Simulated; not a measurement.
# ZrTlHgO2: what a guessed cell relaxes into, part 2 of 2

Aim: relax a trial structure of ZrTlHgO2 and see where it ends.

DFT PBE, scalar-relativistic, plane waves, PAW. The steps go on from the part before.

**4. Final relaxation**

The end of the coarse run is made exact in the group found at a tolerance of 0.06 Å and reduced to its primitive cell.

input.yaml

```yaml
crystal:
  lattice:
    - [4.1470952012, 0.0, 0.0]
    - [0.0, 4.1470952012, 0.0]
    - [0.0, 0.0, 6.0315999243]
  atoms:
    - { symbol: Zr, position: [0.5, 0.5, 0.5] }
    - { symbol: Tl, position: [0.0, 0.0, 0.0] }
    - { symbol: Hg, position: [0.5, 0.5, 0.0] }
    - { symbol: O, position: [0.5, 0.0, 0.5] }
    - { symbol: O, position: [0.0, 0.5, 0.5] }
basis:
  ecutwfc: 420
kpoints:
  mp_grid: { grid: [10, 10, 6] }
hamiltonian:
  xc: pbe
scf:
  occupations: { method: gaussian, width: 0.1 }
output:
  forces: true
  stress: true
  eigenvalues: true
  write_density: true
  write_potential: true
  elf: true
  volumetric_format: npy
relax:
  adjacent_minimum: "off"
  f_tol: 0.01
  max_steps: 80
  cell: { stress_tol: 0.05 }
```

Launch:

```sh
$ dft run input.yaml --threads 1 --pin off --max-ram 2048MiB --backend cpu --events-out ev --progress --plain --runs-dir out
```

The program printed:

```text
Warning: RAYON_NUM_THREADS=1 ignored (pool sized by the plan → 1); use --threads N
Engine: dft, aarch64-unknown-linux-gnu
Pseudopotentials: kind: paw
Pseudopotential: Zr, paw, valence charge 12, recommended cutoff 420 eV (normal), Zr.paw
Pseudopotential: Tl, paw, valence charge 13, recommended cutoff 420 eV (normal), Tl.paw
Pseudopotential: Hg, paw, valence charge 20, recommended cutoff 420 eV (normal), Hg.paw
Pseudopotential: O, paw, valence charge 6, recommended cutoff 420 eV (normal), O.paw
Functional definition: PBE
  parameter kappa = 0.804
  parameter beta = 0.06672455060314922
  exchange = pbe_x(kappa = kappa, mu = beta*pi^2/3)
  correlation = pbe_c(beta = beta)
Crystal: 5 atoms, lattice volume = 103.734 Å³
Basis set: ecut = 420 eV, 1989 PW (Γ), exchange–correlation on 60×60×90 points (8 copies of the dense FFT grid, shifted against one another)
Bands: 35, of which v1, the nominal top of the filled ones, is band 29 counted from 1 (28 counted from 0)
Symmetry: 16 space group operations
Space group: P4/mmm (ITA 123), of the structure as read, at distance tolerance 4.7e-5 Å
k-points: 84 of 600
Non-local potential: Zr, projectors of the file, l = 0: 3, l = 1: 2, l = 2: 2, l = 3: 2
Non-local potential: Tl, projectors of the file, l = 0: 2, l = 1: 2, l = 2: 2, l = 3: 1
Non-local potential: Hg, projectors of the file, l = 0: 3, l = 1: 2, l = 2: 2, l = 3: 1
Non-local potential: O, projectors of the file, l = 0: 2, l = 1: 2, l = 2: 1
PAW form: soft (Blöchl's): semilocal exchange-correlation on the pseudo side does not see the compensation charge
PAW one-centre angular grid: Zr, 590 points (default); XC on 64 Gauss nodes
PAW one-centre angular grid: Tl, 590 points (default); XC on 64 Gauss nodes
PAW one-centre angular grid: Hg, 590 points (default); XC on 64 Gauss nodes
PAW one-centre angular grid: O, 110 points (default); XC on 64 Gauss nodes
Initial density: superposition of atomic densities (neutral atoms: chi_scale 0, normalization atom), corrected by the library's trained network
Initial wavefunctions: pseudopotential atomic-orbital guess
Functional: x = pbe(κ = 0.804, μ = 0.2195149727645171), c = pbe(β = 0.06672455060314922)
SCF iter   1: F=—  HF=-30578.517853 eV  |F-HF|=—  |Δ(HF+E_count)|=         —  Δρ=5.43e-3  dr2=7.34e-2  ethr=1.77e-3  ⟨swp⟩=5.6  Hψ=11021  notcnv=0
preconditioner: auto → LDOS  [metal: Δε(μ)=0.007 eV  Ē_g=10.682 eV  σ=0.100 eV  W_gap=0.04  n_scr=28 (ndim 8)  ℏωp=23.3 eV  f_vac=0.029  D(μ)=1.05/eV (n_scr^D=2)  β→1.0]
SCF iter   2: F=—  HF=-30578.516714 eV  |F-HF|=—  |Δ(HF+E_count)|=   1.14e-3  Δρ=1.06e-2  dr2=1.38e-1  ethr=1.29e-4  ⟨swp⟩=2.0  Hψ=6005  notcnv=0  defer=88
SCF iter   3: F=—  HF=-30578.502280 eV  |F-HF|=—  |Δ(HF+E_count)|=   1.44e-2  Δρ=3.56e-3  dr2=1.50e-2  ethr=1.29e-4  ⟨swp⟩=2.0  Hψ=4947  notcnv=0  defer=88
SCF iter   4: F=—  HF=-30578.500117 eV  |F-HF|=—  |Δ(HF+E_count)|=   2.16e-3  Δρ=1.14e-3  dr2=1.81e-3  ethr=2.62e-5  ⟨swp⟩=1.0  Hψ=3616  notcnv=0  defer=17
SCF iter   5: F=—  HF=-30578.499812 eV  |F-HF|=—  |Δ(HF+E_count)|=   3.05e-4  Δρ=2.06e-4  dr2=5.50e-5  ethr=3.18e-6  ⟨swp⟩=2.0  Hψ=3092  notcnv=0  defer=17
SCF iter   6: F=—  HF=-30578.499762 eV  |F-HF|=—  |Δ(HF+E_count)|=   5.04e-5  Δρ=6.10e-5  dr2=3.82e-6  ethr=9.65e-8  ⟨swp⟩=2.0  Hψ=4558  notcnv=0  defer=17
SCF iter   7: F=—  HF=-30578.499762 eV  |F-HF|=—  |Δ(HF+E_count)|=   3.31e-7  Δρ=2.13e-5  dr2=5.16e-7  ethr=6.70e-9  ⟨swp⟩=2.6  Hψ=4485  notcnv=0  defer=17
SCF iter   8: F=-30578.499762 eV  HF=-30578.499762 eV  |F-HF|=1.05e-8  |Δ(HF+E_count)|=   4.02e-8  Δρ=3.31e-6  dr2=1.32e-8  ethr=1.75e-10  ⟨swp⟩=12.8  Hψ=19636  notcnv=0
SCF 1 converged in 8 iterations: F = -30578.499762 eV  dr2 = 1.32e-8
relax step   1: F+E_penalty+E_count = -30578.49976150 eV  Δ(F+E_penalty+E_count) = +0.000e0 eV  max|allowed force component| = 7.885e-29 eV/Å  Δτ_max = 0.0000 Å  P = +0.338 GPa  Ω = 103.734 Å³  (8 SCF iters, dr2 threshold 1.00e-7 eV, accepted)
Crystal: 5 atoms, lattice volume = 104.902 Å³
Basis set: ecut = 420 eV, 2045 PW (Γ), exchange–correlation on 60×60×90 points (8 copies of the dense FFT grid, shifted against one another)
Initial density: handed on by an earlier stage of this run
Initial wavefunctions: those handed on with the density
iter 1 solved again at ethr=4.34e-6 eV; its pass at ethr=3.10e-3 eV (dr2=2.48e-3 eV) is discarded
SCF iter   1: F=—  HF=-30578.500423 eV  |F-HF|=—  |Δ(HF+E_count)|=         —  Δρ=1.07e-3  dr2=2.47e-3  ethr=4.34e-6  ⟨swp⟩=2.0  Hψ=16022  notcnv=0
preconditioner: auto → LDOS  [metal: Δε(μ)=0.019 eV  Ē_g=10.695 eV  σ=0.100 eV  W_gap=0.11  n_scr=28 (ndim 8)  ℏωp=23.2 eV  f_vac=0.028  D(μ)=1.68/eV (n_scr^D=6)  β→1.0]
SCF iter   2: F=—  HF=-30578.499928 eV  |F-HF|=—  |Δ(HF+E_count)|=   4.95e-4  Δρ=7.47e-4  dr2=5.54e-4  ethr=4.34e-6  ⟨swp⟩=2.0  Hψ=4037  notcnv=0
SCF iter   3: F=—  HF=-30578.499868 eV  |F-HF|=—  |Δ(HF+E_count)|=   5.96e-5  Δρ=3.97e-4  dr2=1.84e-4  ethr=9.72e-7  ⟨swp⟩=2.0  Hψ=5247  notcnv=0
SCF iter   4: F=—  HF=-30578.499802 eV  |F-HF|=—  |Δ(HF+E_count)|=   6.57e-5  Δρ=1.42e-4  dr2=3.13e-5  ethr=3.23e-7  ⟨swp⟩=2.0  Hψ=3524  notcnv=0
SCF iter   5: F=—  HF=-30578.499795 eV  |F-HF|=—  |Δ(HF+E_count)|=   7.32e-6  Δρ=3.51e-5  dr2=1.63e-6  ethr=5.49e-8  ⟨swp⟩=2.3  Hψ=4264  notcnv=0
SCF iter   6: F=-30578.499795 eV  HF=-30578.499795 eV  |F-HF|=3.25e-9  |Δ(HF+E_count)|=   3.73e-7  Δρ=5.22e-6  dr2=2.67e-8  ethr=8.77e-10  ⟨swp⟩=10.0  Hψ=20370  notcnv=0
SCF 2 converged in 6 iterations: F = -30578.499795 eV  dr2 = 2.67e-8
relax step   2: F+E_penalty+E_count = -30578.49979469 eV  Δ(F+E_penalty+E_count) = -3.319e-5 eV  max|allowed force component| = 2.256e-29 eV/Å  Δτ_max = 0.0000 Å  P = -0.186 GPa  Ω = 104.902 Å³  energy of the carried Pulay correction = -1.725e-3 eV  (6 SCF iters, dr2 threshold 5.00e-7 eV, accepted)
Crystal: 5 atoms, lattice volume = 104.662 Å³
iter 1 solved again at ethr=9.02e-8 eV; its pass at ethr=3.10e-3 eV (dr2=5.14e-5 eV) is discarded
SCF iter   1: F=—  HF=-30578.500340 eV  |F-HF|=—  |Δ(HF+E_count)|=         —  Δρ=1.76e-4  dr2=5.19e-5  ethr=9.02e-8  ⟨swp⟩=2.0  Hψ=13764  notcnv=0
preconditioner: auto → LDOS  [metal: Δε(μ)=0.019 eV  Ē_g=10.683 eV  σ=0.100 eV  W_gap=0.11  n_scr=28 (ndim 8)  ℏωp=23.2 eV  f_vac=0.028  D(μ)=1.54/eV (n_scr^D=6)  β→1.0]
SCF iter   2: F=—  HF=-30578.500299 eV  |F-HF|=—  |Δ(HF+E_count)|=   4.08e-5  Δρ=1.11e-4  dr2=1.14e-5  ethr=9.02e-8  ⟨swp⟩=2.0  Hψ=4883  notcnv=0
SCF iter   3: F=—  HF=-30578.500297 eV  |F-HF|=—  |Δ(HF+E_count)|=   2.29e-6  Δρ=4.54e-5  dr2=2.35e-6  ethr=2.00e-8  ⟨swp⟩=2.0  Hψ=5221  notcnv=0
SCF iter   4: F=—  HF=-30578.500297 eV  |F-HF|=—  |Δ(HF+E_count)|=   6.29e-7  Δρ=9.79e-6  dr2=1.51e-7  ethr=4.12e-9  ⟨swp⟩=2.0  Hψ=4938  notcnv=0
SCF iter   5: F=-30578.500297 eV  HF=-30578.500297 eV  |F-HF|=1.56e-9  |Δ(HF+E_count)|=   1.82e-8  Δρ=2.07e-6  dr2=4.88e-9  ethr=2.11e-10  ⟨swp⟩=8.0  Hψ=16754  notcnv=0
SCF 3 converged in 5 iterations: F = -30578.500297 eV  dr2 = 4.88e-9
relax step   3: F+E_penalty+E_count = -30578.50029656 eV  Δ(F+E_penalty+E_count) = -5.019e-4 eV  max|allowed force component| = 9.624e-30 eV/Å  Δτ_max = 0.0000 Å  P = -0.028 GPa  Ω = 104.662 Å³  energy of the carried Pulay correction = -1.357e-3 eV  (5 SCF iters, dr2 threshold 1.20e-7 eV, accepted)
Initial wavefunctions: pseudopotential atomic-orbital guess (no wavefunctions were taken with the density)
iter 1 solved again at ethr=1.12e-7 eV; its pass at ethr=3.10e-3 eV (dr2=6.40e-5 eV) is discarded
SCF iter   1: F=—  HF=-30578.501284 eV  |F-HF|=—  |Δ(HF+E_count)|=         —  Δρ=1.70e-4  dr2=1.14e-6  ethr=1.12e-7  ⟨swp⟩=3.3  Hψ=19011  notcnv=0
preconditioner: auto → LDOS  [metal: Δε(μ)=0.018 eV  Ē_g=10.685 eV  σ=0.100 eV  W_gap=0.10  n_scr=28 (ndim 8)  ℏωp=23.2 eV  f_vac=0.028  D(μ)=1.56/eV (n_scr^D=6)  β→1.0]
SCF iter   2: F=—  HF=-30578.501760 eV  |F-HF|=—  |Δ(HF+E_count)|=   4.76e-4  Δρ=2.96e-5  dr2=6.24e-7  ethr=2.01e-9  ⟨swp⟩=2.0  Hψ=5009  notcnv=0
SCF iter   3: F=—  HF=-30578.501760 eV  |F-HF|=—  |Δ(HF+E_count)|=   3.85e-7  Δρ=9.98e-6  dr2=8.27e-8  ethr=1.09e-9  ⟨swp⟩=2.0  Hψ=4656  notcnv=0
SCF iter   4: F=—  HF=-30578.501760 eV  |F-HF|=—  |Δ(HF+E_count)|=   2.93e-7  Δρ=1.33e-6  dr2=5.41e-10  ethr=1.45e-10  ⟨swp⟩=2.0  Hψ=4590  notcnv=0
SCF iter   5: F=—  HF=-30578.501760 eV  |F-HF|=—  |Δ(HF+E_count)|=   1.01e-8  Δρ=2.91e-7  dr2=5.75e-11  ethr=1.00e-12  ⟨swp⟩=6.8  Hψ=14896  notcnv=0
SCF iter   6: F=-30578.501760 eV  HF=-30578.501760 eV  |F-HF|=3.64e-12  |Δ(HF+E_count)|=  5.60e-10  Δρ=6.29e-8  dr2=4.22e-12  ethr=1.00e-12  ⟨swp⟩=5.6  Hψ=12337  notcnv=0
SCF 4 converged in 6 iterations: F = -30578.501760 eV  dr2 = 4.22e-12
relax step   4: F+E_penalty+E_count = -30578.50175993 eV  Δ(F+E_penalty+E_count) = -1.463e-3 eV  max|allowed force component| = 1.010e-29 eV/Å  Δτ_max = 0.0000 Å  P = -0.006 GPa  Ω = 104.662 Å³  stress off target by 3.86e-2 GPa  SCF on the basis re-selected at this cell (its energy is not comparable with the rows above)  (6 SCF iters)
basis re-selected at this cell: Δ(F+E_penalty+E_count) = -1.463e-3 eV, ΔP = +0.023 GPa vs the last step (what re-selecting the basis moved, of the pressure what is left beyond the Pulay correction that the steps carried, after the strain that the cell walked since its last selection, with what the two solves' SCF thresholds leave and, on support functions, any second-order correction that the steps lacked; it is no measure of the basis error at this ecutwfc). This SCF's stress stands 3.86e-2 GPa from its target on what of the cell is left free (relax.cell.stress_tol is 5.00e-2 GPa) and its largest allowed force component is 1.01e-29 eV/Å (relax.f_tol is 1.00e-2 eV/Å): within both
SCF converged after 6 iterations
Free energy (F): -30578.501760 eV
Harris-Foulkes:  -30578.501760 eV  (|F-HF|=3.64e-12)
Internal energy: -30578.493976 eV  (E = F + TS)
E sigma→0 (E₀):  -30578.497868 eV
Entropy (-TS):   -0.007784 eV (-1.557 meV/atom)
Fermi energy:    9.130752 eV
--- Per-component energies (eV) ---
  E_band       = -652.814250
  E_kinetic    = 1618.391668
  E_local      = -5669.381238  (includes V_loc(G=0)·N_el)
  E_nonlocal   = 560.752719
  E_hartree    = 2242.529705
  E_xc         = -760.870204
  E_vxc        = -783.931763  (∫ρ·V_xc dr)
  E_paw        = -23376.470816  (= ΣΔE_a)
  E_vpaw       = -863.710899  (= ΣTr[D̂ρ^β])
  E_aug_tail   = 0.005796  (compensation charges beyond the density's cutoff)
  E_ewald      = -5193.451606
  E_smearing   = -0.007784  (= −TS)
  E_closure    = 0.000000  (closes the sum)
  Σ components = -30578.501760   (vs F -30578.501760, Δ=0.00e0)
--- Forces (eV/Å), atoms counted from 1 ---
  atom   1  Zr     0.00000000     0.00000000     0.00000000
  atom   2  Tl     0.00000000     0.00000000     0.00000000
  atom   3  Hg     0.00000000    -0.00000000     0.00000000
  atom   4  O      0.00000000     0.00000000     0.00000000
  atom   5  O      0.00000000    -0.00000000     0.00000000
  max |Σ_I F_I| component: 1.58e-29 eV/Å
--- Stress (GPa, compression-positive) ---
       -0.027829       0.000000       0.000000
        0.000000      -0.027829       0.000000
        0.000000       0.000000       0.038640
  P = ⅓ Tr σ = -0.0057 GPa (-0.057 kbar)
--- Band table (eV; the first three rows and the last of 84) ---
  k-point 0: bands = ["-106.3478", "-54.7999", "-54.7732", "-54.7732", "-39.3364", "-17.6164", "-17.3019", "-17.3019", "-7.6600", "-7.4339", "-2.6862", "-2.5506", "-2.5022", "-2.2822", "-2.2822", "0.5806", "1.7383", "1.8530", "1.8697", "1.8697", "2.2158", "6.1208", "7.3823", "7.3823", "7.6787", "8.3571", "8.3571", "9.2238", "10.6588", "10.9776", "10.9776", "11.5370", "11.5370", "12.2122", "13.4629"]
  k-point 1: bands = ["-106.3478", "-54.7999", "-54.7732", "-54.7732", "-39.3364", "-17.6179", "-17.3019", "-17.3019", "-7.6589", "-7.4337", "-2.6862", "-2.5512", "-2.5021", "-2.2822", "-2.2822", "0.5642", "1.7962", "1.8519", "1.8742", "1.8742", "2.2159", "6.2691", "7.3961", "7.3961", "7.6849", "8.3590", "8.3590", "9.1396", "10.1515", "10.6203", "10.6203", "11.9198", "11.9198", "12.2096", "13.3581"]
  k-point 2: bands = ["-106.3478", "-54.7999", "-54.7732", "-54.7732", "-39.3363", "-17.6210", "-17.3020", "-17.3020", "-7.6568", "-7.4334", "-2.6861", "-2.5523", "-2.5017", "-2.2822", "-2.2822", "0.5318", "1.8496", "1.8832", "1.8832", "1.9166", "2.2160", "6.7087", "7.4258", "7.4258", "7.6961", "8.3623", "8.3623", "8.4440", "9.8336", "10.2322", "10.2322", "12.2044", "12.3588", "12.3588", "12.8133"]
  k-point 83: bands = ["-106.3478", "-54.7998", "-54.7735", "-54.7735", "-39.3301", "-17.6100", "-17.5252", "-17.5252", "-6.4220", "-6.4220", "-2.7280", "-2.3542", "-2.3280", "-2.3280", "-2.2572", "0.8604", "1.8086", "1.8462", "1.8462", "2.0038", "4.5797", "4.9546", "5.3466", "5.6780", "5.7953", "5.7953", "6.1209", "8.5107", "8.5107", "9.0863", "9.1031", "12.8696", "13.8294", "13.8294", "15.4955"]
--- Relaxed structure (3 steps of the walk, 3 accepted, 1 SCFs on fresh bases) ---
  F+E_penalty+E_count = -30578.50175993 eV   max|allowed force component| = 1.010e-29 eV/Å   (the final SCF, on the basis selected at the relaxed cell)
  cell:  # Å, volume = 104.6616 Å³
    - [4.147399393894148, -6.374443059172592e-35, 0.0]
    - [-6.374443059172592e-35, 4.147399393894148, 0.0]
    - [0.0, 0.0, 6.084650754441694]
  atoms:
    - { symbol: Zr, position: [0.5, 0.5, 0.5] }
    - { symbol: Tl, position: [-5.1791993518764173e-36, -9.070401667034009e-39, 0.0] }
    - { symbol: Hg, position: [0.5, 0.5, 0.0] }
    - { symbol: O, position: [0.5, 2.8571765251157163e-37, 0.5] }
    - { symbol: O, position: [3.709794281816909e-36, 0.5, 0.5] }
```

Wall time 96 s (1 thread of Arm Neoverse V1, shared host); peak memory 0.55 GiB.

The steps of the relaxation:

| step | energy from step 1 (eV/cell) | largest force component (eV/Å) | pressure (GPa) | volume (Å³) |
| --- | --- | --- | --- | --- |
| 1 | 0.0000 | 0.0000 | 0.34 | 103.73 |
| 2 | 0.0000 | 0.0000 | -0.19 | 104.90 |
| 3 | -0.0005 | 0.0000 | -0.03 | 104.66 |
| 4 | -0.0020 | 0.0000 | -0.01 | 104.66 |

Step 1 is the start. Step 4 repeats the geometry before it on a plane-wave basis chosen anew for that cell, so its energy need not be comparable with the rows above.

|  | before | after | change |
| --- | --- | --- | --- |
| a (Å) | 4.147 | 4.147 | 0.0 % |
| b (Å) | 4.147 | 4.147 | 0.0 % |
| c (Å) | 6.032 | 6.085 | +0.9 % |
| volume (Å³/atom) | 20.75 | 20.93 | +0.9 % |
| shortest distance (Å) | 2.074 | 2.074 | 0.0 % |
| space group (0.01 Å) | P4/mmm | P4/mmm | same |

Forces and stress were held to the start's 16 operations: a distortion of lower symmetry was not tested.

Density in a lattice plane of the grid's cell (edges 4.15 and 6.08 Å, at 0.500 of the third edge), which holds Zr and Hg and O.

Values in e/Å³, 12 rows by 8 columns:
```
 0.05  0.10  0.43  3.44  7.55  3.44  0.43  0.10
 0.04  0.06  0.15  0.46  0.77  0.46  0.15  0.06
 0.05  0.05  0.08  0.15  0.21  0.15  0.08  0.05
 0.28  0.19  0.12  0.29  0.58  0.29  0.12  0.19
 2.67  1.11  0.41  1.96  3.63  1.96  0.41  1.11
 7.22  2.90  0.76  3.54  3.28  3.54  0.76  2.90
 2.67  1.11  0.41  1.96  3.63  1.96  0.41  1.11
 0.28  0.19  0.12  0.29  0.58  0.29  0.12  0.19
 0.05  0.05  0.08  0.15  0.21  0.15  0.08  0.05
 0.04  0.06  0.15  0.46  0.77  0.46  0.15  0.06
 0.05  0.10  0.43  3.44  7.55  3.44  0.43  0.10
 0.07  0.12  0.74  7.50 16.45  7.50  0.74  0.12
```
Columns run along the first of these edges and rows up along the second, over one cell in 8 and 12 even steps from the bottom left corner. Atoms in the plane (fractional): Zr at (0.50, 0.50), Hg at (0.50, 0.00), O at (0.00, 0.50).

ELF in the same plane.

Values, 12 rows by 8 columns:
```
0.07 0.17 0.32 0.47 0.52 0.47 0.32 0.17
0.05 0.10 0.27 0.34 0.37 0.34 0.27 0.10
0.09 0.08 0.13 0.25 0.29 0.25 0.13 0.08
0.56 0.44 0.09 0.20 0.43 0.20 0.09 0.44
0.76 0.79 0.18 0.76 0.79 0.76 0.18 0.79
0.34 0.81 0.27 0.79 0.14 0.79 0.27 0.81
0.76 0.79 0.18 0.76 0.79 0.76 0.18 0.79
0.56 0.44 0.09 0.20 0.43 0.20 0.09 0.44
0.09 0.08 0.13 0.25 0.29 0.25 0.13 0.08
0.05 0.10 0.27 0.34 0.37 0.34 0.27 0.10
0.07 0.17 0.32 0.47 0.52 0.47 0.32 0.17
0.09 0.19 0.35 0.52 0.76 0.52 0.35 0.19
```
Columns run along the first of these edges and rows up along the second, over one cell in 8 and 12 even steps from the bottom left corner. Atoms in the plane (fractional): Zr at (0.50, 0.50), Hg at (0.50, 0.00), O at (0.00, 0.50).

Both are smooth fields of the valence electrons: close to the nuclei they are not physical.

The highest ELF values outside the cores: 0.84 in the shell around O, 0.5 Å from O.

**5. Changed: occupations.method tetrahedron_uncorrected, width left out**

input.yaml

```yaml
crystal:
  lattice:
    - [4.1473993939, 0.0, 0.0]
    - [0.0, 4.1473993939, 0.0]
    - [0.0, 0.0, 6.0846507544]
  atoms:
    - { symbol: Zr, position: [0.5, 0.5, 0.5] }
    - { symbol: Tl, position: [0.0, 0.0, 0.0] }
    - { symbol: Hg, position: [0.5, 0.5, 0.0] }
    - { symbol: O, position: [0.5, 0.0, 0.5] }
    - { symbol: O, position: [0.0, 0.5, 0.5] }
basis:
  ecutwfc: 420
kpoints:
  mp_grid: { grid: [10, 10, 6] }
hamiltonian:
  xc: pbe
scf:
  occupations: { method: tetrahedron_uncorrected }
output:
  forces: true
  eigenvalues: true
  stress: true
```

Launch:

```sh
$ dft run input.yaml --threads 1 --pin off --max-ram 2048MiB --backend cpu --events-out ev --progress --plain --runs-dir out
```

The program printed, shortened:

```text
Warning: RAYON_NUM_THREADS=1 ignored (pool sized by the plan → 1); use --threads N
[...]
[... 6 set-up lines as earlier in the session ...]
[...]
Crystal: 5 atoms, lattice volume = 104.662 Å³
Basis set: ecut = 420 eV, 2045 PW (Γ), exchange–correlation on 60×60×90 points (8 copies of the dense FFT grid, shifted against one another)
Bands: 35, of which v1, the nominal top of the filled ones, is band 29 counted from 1 (28 counted from 0)
[... 2 set-up lines as earlier in the session ...]
[...]
SCF iter   9: F=-30578.424266 eV  HF=-30578.424266 eV  |F-HF|=8.77e-9  |Δ(HF+E_count)|=   2.58e-7  Δρ=3.25e-6  dr2=1.43e-8  ethr=1.75e-10  ⟨swp⟩=5.9  Hψ=10723  notcnv=0
[...]
SCF converged after 9 iterations
Free energy (F): -30578.424266 eV
[...]
E sigma→0 (E₀):  -30578.424266 eV
Entropy (-TS):   -0.000089 eV (-0.018 meV/atom)
Fermi energy:    9.204763 eV
[...]
--- Forces (eV/Å), atoms counted from 1 ---
  atom   1  Zr     0.00000000     0.00000000     0.00000000
  atom   2  Tl    -0.00000000     0.00000000     0.00000000
  atom   3  Hg     0.00000000     0.00000000     0.00000000
  atom   4  O      0.00000000    -0.00000000     0.00000000
  atom   5  O      0.00000000     0.00000000     0.00000000
[...]
--- Stress (GPa, compression-positive) ---
        0.208387       0.000000       0.000000
        0.000000       0.208387       0.000000
        0.000000       0.000000       0.192288
  P = ⅓ Tr σ = 0.2030 GPa (2.030 kbar)
--- Band table (eV; the first three rows and the last of 84) ---
[...]
```

Run time: 20 s. Hardware: 1 thread of Arm Neoverse V1, shared host; peak memory 0.52 GiB.

| run | ending | energy change | pressure (GPa) | gap (eV) | force (eV/Å) | cycles | time |
| --- | --- | --- | --- | --- | --- | --- | --- |
| step 4 | converged | 0 | 0.0 | 0.00 | 0.00 | - | 96 s |
| variant | converged | +14.7 meV/atom (σ→0) | 0.2 | 0.00 | 0.00 | 9 | 20 s |

Changing the smearing moves the energy by +14.7 meV/atom (σ→0 values).

**6. Summary of results**

The summary covers parts 1 to 2. Changes of volume or cell count from the first structure of part 1.

```
                                                              quantity                                                                      value
                                symmetry at the end (tolerance 0.05 Å)                                               space group P4/mmm (No. 123)
                                                     conventional cell  a = 4.147 Å, b = 4.147 Å, c = 6.085 Å, α = 90.00°, β = 90.00°, γ = 90.00°
                                                                volume                                                              20.93 Å³/atom
energy over the elements (uncorrected; H, N, O, F and Cl as molecules)                                                              -1.43 eV/atom
                                                       gap on the mesh                                                               none (metal)
```

In words: The space group P4/mmm (No. 123) is kept, and the volume per atom grows by 21.3 % from the first guess. A negative formation energy is needed for stability but isn't enough; other structures and compounds were not set against it here. No finished test with a distortion of lower symmetry is shown, so the end may be a saddle point. The runs treat Hg, Tl without spin-orbit coupling. Spin polarisation is off in the runs that give these values; a magnetic solution could lie lower.
